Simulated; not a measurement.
# ZnCd3S4: symmetry broken, then relaxed

Aim: for ZnCd3S4, relax the cell and break the symmetry and see whether a relaxation comes back.

Method: DFT PBE, scalar-relativistic, plane waves, PAW.

**1. The starting structure**

It takes space group P-43m (No. 215, cubic). The conventional cell has a = 5.760 Å, b = 5.760 Å, c = 5.760 Å, α = 90.00°, β = 90.00°, γ = 90.00°. Around Zn (site symmetry -43m) lie 4 S at 2.36 Å. Cd (site symmetry -42m) has 4 S at 2.54 Å as nearest neighbours. Around S (site symmetry 3m) lie 1 Zn at 2.36 Å and 3 Cd at 2.54 Å.

Structure file:

```
CELL_PARAMETERS angstrom
5.75955 0.00000 0.00000
0.00000 5.75955 0.00000
0.00000 0.00000 5.75955
ATOMIC_POSITIONS crystal
Zn 0.00000 0.00000 0.00000
Cd 0.00000 0.50000 0.50000
Cd 0.50000 0.50000 0.00000
Cd 0.50000 0.00000 0.50000
S 0.76361 0.76361 0.23639
S 0.76361 0.23639 0.76361
S 0.23639 0.76361 0.76361
S 0.23639 0.23639 0.23639
```

The structure comes from the Materials Project (structure only).

**2. Probe: one point at the start**

The input, input.yaml:

```yaml
crystal:
  lattice:
    - [5.75954623, 0.0, 0.0]
    - [0.0, 5.75954623, 0.0]
    - [0.0, 0.0, 5.75954623]
  atoms:
    - { symbol: Zn, position: [0.0, 0.0, 0.0] }
    - { symbol: Cd, position: [0.0, 0.5, 0.5] }
    - { symbol: Cd, position: [0.5, 0.5, 0.0] }
    - { symbol: Cd, position: [0.5, 0.0, 0.5] }
    - { symbol: S, position: [0.76360863, 0.76360863, 0.23639137] }
    - { symbol: S, position: [0.76360863, 0.23639137, 0.76360863] }
    - { symbol: S, position: [0.23639137, 0.76360863, 0.76360863] }
    - { symbol: S, position: [0.23639137, 0.23639137, 0.23639137] }
basis:
  ecutwfc: 420
kpoints:
  mp_grid: { grid: [4, 4, 4] }
hamiltonian:
  xc: pbe
scf:
  occupations: { method: gaussian, width: 0.1 }
output:
  forces: true
  stress: true
  eigenvalues: true
```

Launch:

```
$ dft run input.yaml --threads 2 --pin off --max-ram 5120MiB --backend cpu --events-out ev --progress --plain --runs-dir out
```

What it wrote, shortened:

```text
Warning: RAYON_NUM_THREADS=2 ignored (pool sized by the plan → 2); use --threads N
[...]
Pseudopotentials: kind: paw
Pseudopotential: Zn, paw, valence charge 12, recommended cutoff 420 eV (normal), Zn.paw
Pseudopotential: Cd, paw, valence charge 20, recommended cutoff 420 eV (normal), Cd.paw
Pseudopotential: S, paw, valence charge 6, recommended cutoff 420 eV (normal), S.paw
Functional definition: PBE
[...]
Crystal: 8 atoms, lattice volume = 191.058 Å³
Basis set: ecut = 420 eV, 3743 PW (Γ), exchange–correlation on 80×80×80 points (8 copies of the dense FFT grid, shifted against one another)
Bands: 58, of which v1, the nominal top of the filled ones, is band 48 counted from 1 (47 counted from 0)
Symmetry: 24 space group operations
Space group: P-43m (ITA 215), of the structure as read, at distance tolerance 5.8e-5 Å
k-points: 10 of 64 (time reversal used)
[...]
SCF iter   1: F=—  HF=-31696.113332 eV  |F-HF|=—  |Δ(HF+E_count)|=         —  Δρ=6.06e-4  dr2=1.03e-3  ethr=1.77e-3  ⟨swp⟩=8.3  Hψ=2243  notcnv=0  defer=1
[...]
SCF iter   7: F=-31696.115949 eV  HF=-31696.115949 eV  |F-HF|=1.15e-8  |Δ(HF+E_count)|=   4.84e-7  Δρ=4.16e-6  dr2=4.51e-8  ethr=1.04e-10  ⟨swp⟩=7.1  Hψ=2250  notcnv=0
[...]
SCF converged after 7 iterations
Free energy (F): -31696.115949 eV
[...]
E sigma→0 (E₀):  -31696.115949 eV
Fermi energy:    7.096743 eV
[...]
--- Forces (eV/Å), atoms counted from 1 ---
  atom   1  Zn    -0.00000000    -0.00000000    -0.00000000
  atom   2  Cd    -0.00000000     0.00000000    -0.00000000
  atom   3  Cd    -0.00000000     0.00000000    -0.00000000
  atom   4  Cd    -0.00000000     0.00000000     0.00000000
  atom   5  S     -0.02542109    -0.02542109     0.02542109
  atom   6  S     -0.02542109     0.02542109    -0.02542109
  atom   7  S      0.02542109    -0.02542109    -0.02542109
  atom   8  S      0.02542109     0.02542109     0.02542109
[...]
--- Stress (GPa, compression-positive) ---
        1.352560       0.000000       0.000000
       -0.000000       1.352560      -0.000000
        0.000000      -0.000000       1.352560
  P = ⅓ Tr σ = 1.3526 GPa (13.526 kbar)
--- Band table (eV; the first three rows and the last of 10) ---
[...]
```

Wall time 3.6 s (2 threads of Arm Neoverse V2, shared host); peak memory 0.43 GiB.

The probe gives pressure 1.4 GPa, largest force 0.04 eV/Å, gap on this mesh 1.27 eV. The gap decides the next run's mesh: 6×6×6 points and a smearing of 0.02 eV.

**3. Relaxing cell and atoms**

Changes to input.yaml since step 2:

```diff
@@ -17,3 +17,3 @@
 kpoints:
-  mp_grid: { grid: [4, 4, 4] }
+  mp_grid: { grid: [6, 6, 6] }
 hamiltonian:
@@ -21,3 +21,3 @@
 scf:
-  occupations: { method: gaussian, width: 0.1 }
+  occupations: { method: gaussian, width: 0.02 }
 output:
@@ -26 +26,6 @@
   eigenvalues: true
+relax:
+  adjacent_minimum: "off"
+  f_tol: 0.005
+  max_steps: 80
+  cell: { stress_tol: 0.05 }
```

Launch:

```
$ dft run input.yaml --threads 2 --pin off --max-ram 5120MiB --backend cpu --events-out ev --progress --plain --runs-dir out
```

What it wrote:

```text
Warning: RAYON_NUM_THREADS=2 ignored (pool sized by the plan → 2); use --threads N
Engine: dft, aarch64-unknown-linux-gnu
[... 5 set-up lines as earlier in the session ...]
  parameter kappa = 0.804
  parameter beta = 0.06672455060314922
  exchange = pbe_x(kappa = kappa, mu = beta*pi^2/3)
  correlation = pbe_c(beta = beta)
Crystal: 8 atoms, lattice volume = 191.058 Å³
Basis set: ecut = 420 eV, 3743 PW (Γ), exchange–correlation on 80×80×80 points (8 copies of the dense FFT grid, shifted against one another)
Bands: 58, of which v1, the nominal top of the filled ones, is band 48 counted from 1 (47 counted from 0)
[... 2 set-up lines as earlier in the session ...]
k-points: 20 of 216 (time reversal used)
Non-local potential: Zn, projectors of the file, l = 0: 2, l = 1: 2, l = 2: 3, l = 3: 1
Non-local potential: Cd, projectors of the file, l = 0: 3, l = 1: 2, l = 2: 2, l = 3: 1
Non-local potential: S, projectors of the file, l = 0: 2, l = 1: 2, l = 2: 2
PAW form: soft (Blöchl's): semilocal exchange-correlation on the pseudo side does not see the compensation charge
PAW one-centre angular grid: Zn, 590 points (default); XC on 64 Gauss nodes
PAW one-centre angular grid: Cd, 590 points (default); XC on 64 Gauss nodes
PAW one-centre angular grid: S, 110 points (default); XC on 64 Gauss nodes
Initial density: superposition of atomic densities (neutral atoms: chi_scale 0, normalization atom), corrected by the library's trained network
Initial wavefunctions: pseudopotential atomic-orbital guess
Functional: x = pbe(κ = 0.804, μ = 0.2195149727645171), c = pbe(β = 0.06672455060314922)
SCF iter   1: F=—  HF=-31696.115581 eV  |F-HF|=—  |Δ(HF+E_count)|=         —  Δρ=6.18e-4  dr2=1.14e-3  ethr=1.77e-3  ⟨swp⟩=7.0  Hψ=4327  notcnv=0  defer=5
preconditioner: auto → Resta (q_TF=auto, 2.433 Å⁻¹)  ε∞=5.2  [insulator: Δε(μ)=1.263 eV  Ē_g=11.151 eV  σ=0.020 eV  W_gap=1.00  n_scr=32 (ndim 8)  ℏωp=22.8 eV  f_vac=0.110  D(μ)=0.00/eV (n_scr^D=0)  ε∞_Penn≈5.2]
SCF iter   2: F=—  HF=-31696.118308 eV  |F-HF|=—  |Δ(HF+E_count)|=   2.73e-3  Δρ=3.61e-4  dr2=2.93e-4  ethr=1.19e-6  ⟨swp⟩=2.8  Hψ=2461  notcnv=0  defer=49
SCF iter   3: F=—  HF=-31696.118435 eV  |F-HF|=—  |Δ(HF+E_count)|=   1.27e-4  Δρ=1.72e-4  dr2=5.16e-5  ethr=3.06e-7  ⟨swp⟩=2.0  Hψ=1745  notcnv=0  defer=49
SCF iter   4: F=—  HF=-31696.117958 eV  |F-HF|=—  |Δ(HF+E_count)|=   4.77e-4  Δρ=7.46e-5  dr2=1.06e-5  ethr=5.38e-8  ⟨swp⟩=2.0  Hψ=1445  notcnv=0  defer=49
SCF iter   5: F=—  HF=-31696.117964 eV  |F-HF|=—  |Δ(HF+E_count)|=   6.01e-6  Δρ=3.68e-5  dr2=3.72e-6  ethr=1.10e-8  ⟨swp⟩=2.0  Hψ=1358  notcnv=0  defer=49
SCF iter   6: F=—  HF=-31696.117969 eV  |F-HF|=—  |Δ(HF+E_count)|=   5.39e-6  Δρ=1.07e-5  dr2=3.57e-7  ethr=3.88e-9  ⟨swp⟩=2.0  Hψ=1800  notcnv=0  defer=49
SCF iter   7: F=-31696.117970 eV  HF=-31696.117970 eV  |F-HF|=2.98e-8  |Δ(HF+E_count)|=   4.93e-7  Δρ=3.60e-6  dr2=3.43e-8  ethr=1.04e-10  ⟨swp⟩=8.9  Hψ=4868  notcnv=0
SCF 1 converged in 7 iterations: F = -31696.117970 eV  dr2 = 3.43e-8
relax step   1: F+E_penalty+E_count = -31696.11796957 eV  Δ(F+E_penalty+E_count) = +0.000e0 eV  max|allowed force component| = 2.525e-2 eV/Å  Δτ_max = 0.0000 Å  P = +1.355 GPa  Ω = 191.058 Å³  (7 SCF iters, dr2 threshold 1.00e-7 eV, accepted)
Crystal: 8 atoms, lattice volume = 195.066 Å³
Basis set: ecut = 420 eV, 3791 PW (Γ), exchange–correlation on 80×80×80 points (8 copies of the dense FFT grid, shifted against one another)
Initial density: handed on by an earlier stage of this run
Initial wavefunctions: those handed on with the density
iter 1 solved again at ethr=9.44e-7 eV; its pass at ethr=3.10e-3 eV (dr2=9.06e-4 eV) is discarded
SCF iter   1: F=—  HF=-31696.134898 eV  |F-HF|=—  |Δ(HF+E_count)|=         —  Δρ=6.35e-4  dr2=9.83e-4  ethr=9.44e-7  ⟨swp⟩=2.6  Hψ=4889  notcnv=0
preconditioner: auto → Resta (q_TF=auto, 2.424 Å⁻¹)  ε∞=5.2  [insulator: Δε(μ)=1.211 eV  Ē_g=11.061 eV  σ=0.020 eV  W_gap=1.00  n_scr=56 (ndim 8)  ℏωp=22.6 eV  f_vac=0.118  D(μ)=0.00/eV (n_scr^D=0)  ε∞_Penn≈5.2]
SCF iter   2: F=—  HF=-31696.134713 eV  |F-HF|=—  |Δ(HF+E_count)|=   1.86e-4  Δρ=3.19e-4  dr2=2.98e-4  ethr=9.44e-7  ⟨swp⟩=2.0  Hψ=1327  notcnv=0
SCF iter   3: F=—  HF=-31696.134273 eV  |F-HF|=—  |Δ(HF+E_count)|=   4.39e-4  Δρ=2.29e-4  dr2=7.40e-5  ethr=3.10e-7  ⟨swp⟩=2.0  Hψ=1500  notcnv=0
SCF iter   4: F=—  HF=-31696.134258 eV  |F-HF|=—  |Δ(HF+E_count)|=   1.49e-5  Δρ=7.27e-5  dr2=1.44e-5  ethr=7.71e-8  ⟨swp⟩=2.0  Hψ=1520  notcnv=0
SCF iter   5: F=—  HF=-31696.134271 eV  |F-HF|=—  |Δ(HF+E_count)|=   1.21e-5  Δρ=2.76e-5  dr2=1.58e-6  ethr=1.50e-8  ⟨swp⟩=2.0  Hψ=1645  notcnv=0
SCF iter   6: F=-31696.134274 eV  HF=-31696.134274 eV  |F-HF|=1.42e-7  |Δ(HF+E_count)|=   3.30e-6  Δρ=8.34e-6  dr2=9.75e-8  ethr=8.33e-10  ⟨swp⟩=5.9  Hψ=4789  notcnv=0
SCF 2 converged in 6 iterations: F = -31696.134274 eV  dr2 = 9.75e-8
relax step   2: F+E_penalty+E_count = -31696.13427404 eV  Δ(F+E_penalty+E_count) = -1.630e-2 eV  max|allowed force component| = 4.359e-2 eV/Å  Δτ_max = 0.0024 Å  P = +0.103 GPa  Ω = 195.066 Å³  energy of the carried Pulay correction = -1.044e-3 eV  (6 SCF iters, dr2 threshold 8.00e-7 eV, accepted)
Crystal: 8 atoms, lattice volume = 195.431 Å³
Basis set: ecut = 420 eV, 3887 PW (Γ), exchange–correlation on 80×80×80 points (8 copies of the dense FFT grid, shifted against one another)
iter 1 solved again at ethr=1.81e-7 eV; its pass at ethr=3.10e-3 eV (dr2=1.74e-4 eV) is discarded
SCF iter   1: F=—  HF=-31696.136004 eV  |F-HF|=—  |Δ(HF+E_count)|=         —  Δρ=3.43e-4  dr2=1.48e-4  ethr=1.81e-7  ⟨swp⟩=2.6  Hψ=4768  notcnv=0
preconditioner: auto → Resta (q_TF=auto, 2.423 Å⁻¹)  ε∞=5.2  [insulator: Δε(μ)=1.210 eV  Ē_g=11.055 eV  σ=0.020 eV  W_gap=1.00  n_scr=56 (ndim 8)  ℏωp=22.5 eV  f_vac=0.117  D(μ)=0.00/eV (n_scr^D=0)  ε∞_Penn≈5.2]
SCF iter   2: F=—  HF=-31696.136023 eV  |F-HF|=—  |Δ(HF+E_count)|=   1.97e-5  Δρ=1.59e-4  dr2=4.12e-5  ethr=1.54e-7  ⟨swp⟩=2.0  Hψ=1260  notcnv=0
SCF iter   3: F=—  HF=-31696.135507 eV  |F-HF|=—  |Δ(HF+E_count)|=   5.16e-4  Δρ=1.10e-4  dr2=1.29e-5  ethr=4.30e-8  ⟨swp⟩=2.0  Hψ=1500  notcnv=0
SCF iter   4: F=—  HF=-31696.135501 eV  |F-HF|=—  |Δ(HF+E_count)|=   6.33e-6  Δρ=1.58e-5  dr2=5.44e-7  ethr=1.34e-8  ⟨swp⟩=2.0  Hψ=1526  notcnv=0
SCF iter   5: F=-31696.135501 eV  HF=-31696.135501 eV  |F-HF|=4.10e-8  |Δ(HF+E_count)|=   3.19e-7  Δρ=4.40e-6  dr2=4.92e-8  ethr=1.24e-10  ⟨swp⟩=5.3  Hψ=4614  notcnv=0
SCF 3 converged in 5 iterations: F = -31696.135501 eV  dr2 = 4.92e-8
relax step   3: F+E_penalty+E_count = -31696.13550118 eV  Δ(F+E_penalty+E_count) = -1.227e-3 eV  max|allowed force component| = 3.018e-3 eV/Å  Δτ_max = 0.0074 Å  P = +0.006 GPa  Ω = 195.431 Å³  energy of the carried Pulay correction = -1.138e-3 eV  (5 SCF iters, dr2 threshold 1.19e-7 eV, accepted)
Initial wavefunctions: pseudopotential atomic-orbital guess (no wavefunctions were taken with the density)
iter 1 solved again at ethr=1.21e-7 eV; its pass at ethr=3.10e-3 eV (dr2=1.16e-4 eV) is discarded
SCF iter   1: F=—  HF=-31696.135880 eV  |F-HF|=—  |Δ(HF+E_count)|=         —  Δρ=1.47e-4  dr2=1.46e-6  ethr=1.21e-7  ⟨swp⟩=3.2  Hψ=7568  notcnv=0
preconditioner: auto → Resta (q_TF=auto, 2.423 Å⁻¹)  ε∞=5.2  [insulator: Δε(μ)=1.211 eV  Ē_g=11.054 eV  σ=0.020 eV  W_gap=1.00  n_scr=56 (ndim 8)  ℏωp=22.5 eV  f_vac=0.116  D(μ)=0.00/eV (n_scr^D=0)  ε∞_Penn≈5.2]
SCF iter   2: F=—  HF=-31696.136287 eV  |F-HF|=—  |Δ(HF+E_count)|=   4.07e-4  Δρ=7.69e-5  dr2=8.69e-7  ethr=1.52e-9  ⟨swp⟩=2.0  Hψ=1833  notcnv=0
SCF iter   3: F=—  HF=-31696.136563 eV  |F-HF|=—  |Δ(HF+E_count)|=   2.75e-4  Δρ=2.54e-5  dr2=6.58e-8  ethr=9.05e-10  ⟨swp⟩=2.0  Hψ=1456  notcnv=0
SCF iter   4: F=—  HF=-31696.136598 eV  |F-HF|=—  |Δ(HF+E_count)|=   3.57e-5  Δρ=2.32e-6  dr2=9.35e-9  ethr=6.85e-11  ⟨swp⟩=2.0  Hψ=1812  notcnv=0
SCF iter   5: F=—  HF=-31696.136598 eV  |F-HF|=—  |Δ(HF+E_count)|=   1.87e-8  Δρ=8.61e-7  dr2=2.53e-9  ethr=9.74e-12  ⟨swp⟩=2.1  Hψ=1524  notcnv=0
SCF iter   6: F=—  HF=-31696.136598 eV  |F-HF|=—  |Δ(HF+E_count)|=   2.40e-9  Δρ=3.56e-7  dr2=3.88e-10  ethr=2.64e-12  ⟨swp⟩=2.0  Hψ=1833  notcnv=0
SCF iter   7: F=-31696.136598 eV  HF=-31696.136598 eV  |F-HF|=6.55e-11  |Δ(HF+E_count)|=   2.35e-9  Δρ=1.20e-7  dr2=2.80e-11  ethr=1.00e-12  ⟨swp⟩=4.2  Hψ=3884  notcnv=0
SCF 4 converged in 7 iterations: F = -31696.136598 eV  dr2 = 2.80e-11
relax step   4: F+E_penalty+E_count = -31696.13659837 eV  Δ(F+E_penalty+E_count) = -1.097e-3 eV  max|allowed force component| = 2.953e-3 eV/Å  Δτ_max = 0.0000 Å  P = +0.004 GPa  Ω = 195.431 Å³  stress off target by 4.15e-3 GPa  SCF on the basis re-selected at this cell (its energy is not comparable with the rows above)  (7 SCF iters)
basis re-selected at this cell: Δ(F+E_penalty+E_count) = -1.097e-3 eV, ΔP = -0.002 GPa vs the last step (what re-selecting the basis moved, of the pressure what is left beyond the Pulay correction that the steps carried, after the strain that the cell walked since its last selection, with what the two solves' SCF thresholds leave and, on support functions, any second-order correction that the steps lacked; it is no measure of the basis error at this ecutwfc). This SCF's stress stands 4.15e-3 GPa from its target on what of the cell is left free (relax.cell.stress_tol is 5.00e-2 GPa) and its largest allowed force component is 2.95e-3 eV/Å (relax.f_tol is 5.00e-3 eV/Å): within both
SCF converged after 7 iterations
Free energy (F): -31696.136598 eV
Harris-Foulkes:  -31696.136598 eV  (|F-HF|=6.55e-11)
Internal energy: -31696.136598 eV  (E = F + TS)
E sigma→0 (E₀):  -31696.136598 eV
Fermi energy:    6.760379 eV
--- Per-component energies (eV) ---
  E_band       = -1556.267616
  E_kinetic    = 2070.196016
  E_local      = -14323.534249  (includes V_loc(G=0)·N_el)
  E_nonlocal   = 829.855323
  E_hartree    = 6485.789540
  E_xc         = -1054.163891
  E_vxc        = -1064.287714  (∫ρ·V_xc dr)
  E_paw        = -16480.845529  (= ΣΔE_a)
  E_vpaw       = -2040.075816  (= ΣTr[D̂ρ^β])
  E_aug_tail   = -0.000289  (compensation charges beyond the density's cutoff)
  E_ewald      = -9223.433519
  E_smearing   = -0.000000  (= −TS)
  E_closure    = 0.000000  (closes the sum)
  Σ components = -31696.136598   (vs F -31696.136598, Δ=0.00e0)
--- Forces (eV/Å), atoms counted from 1 ---
  atom   1  Zn     0.00000000     0.00000000     0.00000000
  atom   2  Cd     0.00000000     0.00000000    -0.00000000
  atom   3  Cd    -0.00000000     0.00000000    -0.00000000
  atom   4  Cd    -0.00000000     0.00000000     0.00000000
  atom   5  S     -0.00295256    -0.00295256     0.00295256
  atom   6  S     -0.00295256     0.00295256    -0.00295256
  atom   7  S      0.00295256    -0.00295256    -0.00295256
  atom   8  S      0.00295256     0.00295256     0.00295256
  max |Σ_I F_I| component: 4.81e-17 eV/Å
--- Stress (GPa, compression-positive) ---
        0.004148       0.000000      -0.000000
        0.000000       0.004148      -0.000000
       -0.000000      -0.000000       0.004148
  P = ⅓ Tr σ = 0.0041 GPa (0.041 kbar)
--- Band table (eV; the first three rows and the last of 20) ---
  k-point 0: bands = ["-95.0901", "-95.0901", "-95.0901", "-56.1806", "-56.1806", "-56.1806", "-56.1525", "-56.1525", "-56.1525", "-56.1524", "-56.1524", "-56.1524", "-6.1399", "-5.4631", "-5.4631", "-5.4631", "-1.3677", "-1.3677", "-1.3677", "-1.2567", "-1.1754", "-1.1754", "-1.1056", "-1.1056", "-1.1056", "-0.9987", "-0.9987", "-0.9193", "-0.8353", "-0.8353", "-0.8353", "0.4321", "0.4321", "0.4357", "0.4357", "0.4357", "1.7821", "2.4488", "2.4488", "4.2749", "4.2749", "4.2749", "4.4299", "4.4299", "4.4299", "6.1550", "6.1550", "6.1550", "7.3654", "9.7839", "9.7839", "9.7839", "10.2523", "10.2523", "10.7250", "12.7041", "12.7041", "12.7041"]
  k-point 1: bands = ["-95.0901", "-95.0901", "-95.0901", "-56.1806", "-56.1806", "-56.1806", "-56.1525", "-56.1525", "-56.1525", "-56.1524", "-56.1524", "-56.1524", "-6.0987", "-5.5065", "-5.4635", "-5.4635", "-1.3702", "-1.3574", "-1.3574", "-1.2291", "-1.1842", "-1.1701", "-1.1339", "-1.1339", "-1.0949", "-1.0143", "-0.9985", "-0.9289", "-0.8776", "-0.8154", "-0.8154", "0.3707", "0.4357", "0.4466", "0.4466", "0.4492", "1.8748", "2.4749", "2.6086", "4.2043", "4.2065", "4.2065", "4.3145", "4.4970", "4.4970", "5.5761", "6.0218", "6.0218", "8.0043", "9.8664", "10.1026", "10.1026", "10.3439", "10.5063", "10.9217", "12.3629", "12.9155", "12.9155"]
  k-point 2: bands = ["-95.0901", "-95.0901", "-95.0901", "-56.1806", "-56.1806", "-56.1806", "-56.1525", "-56.1525", "-56.1525", "-56.1524", "-56.1524", "-56.1524", "-5.9882", "-5.6215", "-5.4643", "-5.4643", "-1.3569", "-1.3281", "-1.3281", "-1.2301", "-1.1927", "-1.1927", "-1.1707", "-1.1628", "-1.0620", "-1.0400", "-1.0001", "-0.9563", "-0.9548", "-0.7826", "-0.7826", "0.3044", "0.4430", "0.4493", "0.4705", "0.4705", "1.9799", "2.5361", "3.1078", "4.0239", "4.0239", "4.0639", "4.0864", "4.7161", "4.7703", "4.7703", "5.6737", "5.6737", "8.9897", "10.0348", "10.5153", "10.9285", "10.9285", "11.0788", "11.4036", "11.6807", "13.4827", "13.4827"]
  k-point 19: bands = ["-95.0901", "-95.0901", "-95.0901", "-56.1810", "-56.1804", "-56.1804", "-56.1526", "-56.1526", "-56.1526", "-56.1523", "-56.1523", "-56.1523", "-5.7314", "-5.5918", "-5.5918", "-5.5918", "-1.3184", "-1.3184", "-1.3184", "-1.3027", "-1.3027", "-1.1370", "-1.1370", "-1.1370", "-0.9665", "-0.9665", "-0.9665", "-0.8815", "-0.8815", "-0.8815", "-0.6586", "0.4343", "0.4343", "0.4343", "0.4796", "0.4796", "1.5992", "1.8883", "1.8883", "1.8883", "5.2905", "5.2905", "5.2905", "5.4851", "5.4851", "5.4851", "5.6245", "5.6245", "9.0203", "9.1716", "9.1716", "9.1716", "12.9183", "12.9183", "12.9183", "12.9780", "12.9780", "13.4349"]
--- Relaxed structure (3 steps of the walk, 3 accepted, 1 SCFs on fresh bases) ---
  F+E_penalty+E_count = -31696.13659837 eV   max|allowed force component| = 2.953e-3 eV/Å   (the final SCF, on the basis selected at the relaxed cell)
  cell:  # Å, volume = 195.4308 Å³
    - [5.803157588450157, -7.061743129419863e-34, 1.2197556314452493e-33]
    - [-8.345696425678021e-34, 5.803157588450157, -4.622231866529366e-33]
    - [-6.41976648129078e-35, -4.879022525780997e-33, 5.803157588450157]
  atoms:
    - { symbol: Zn, position: [-9.412218681726837e-21, 3.4832206310867144e-35, 2.353054670431703e-20] }
    - { symbol: Cd, position: [-9.412218681726856e-21, 0.5, 0.5] }
    - { symbol: Cd, position: [0.5, 0.5, 2.3530546704316988e-20] }
    - { symbol: Cd, position: [0.5, -1.393288252434687e-34, 0.5] }
    - { symbol: S, position: [0.7631117194229506, 0.7631117194229506, 0.23688828057704944] }
    - { symbol: S, position: [0.7631117194229506, 0.23688828057704944, 0.7631117194229506] }
    - { symbol: S, position: [0.23688828057704944, 0.7631117194229506, 0.7631117194229506] }
    - { symbol: S, position: [0.23688828057704944, 0.23688828057704944, 0.23688828057704944] }
```

Wall time 35 s (2 threads of Arm Neoverse V2, shared host); peak memory 0.53 GiB.

The steps of the relaxation:

| step | energy from step 1 (eV/cell) | largest force component (eV/Å) | pressure (GPa) | volume (Å³) |
| --- | --- | --- | --- | --- |
| 1 | 0.0000 | 0.0252 | 1.35 | 191.06 |
| 2 | -0.0163 | 0.0436 | 0.10 | 195.07 |
| 3 | -0.0175 | 0.0030 | 0.01 | 195.43 |
| 4 | -0.0186 | 0.0030 | 0.00 | 195.43 |

Step 1 is the start. Step 4 repeats the geometry before it on a plane-wave basis chosen anew for that cell, so its energy need not be comparable with the rows above.

|  | before | after | change |
| --- | --- | --- | --- |
| a (Å) | 5.760 | 5.803 | +0.8 % |
| b (Å) | 5.760 | 5.803 | +0.8 % |
| c (Å) | 5.760 | 5.803 | +0.8 % |
| volume (Å³/atom) | 23.88 | 24.43 | +2.3 % |
| shortest distance (Å) | 2.358 | 2.381 | +1.0 % |
| space group (0.01 Å) | P-43m | P-43m | same |

Forces and stress were held to the start's 24 operations: a distortion of lower symmetry was not tested.

[end of part 1 of 2]
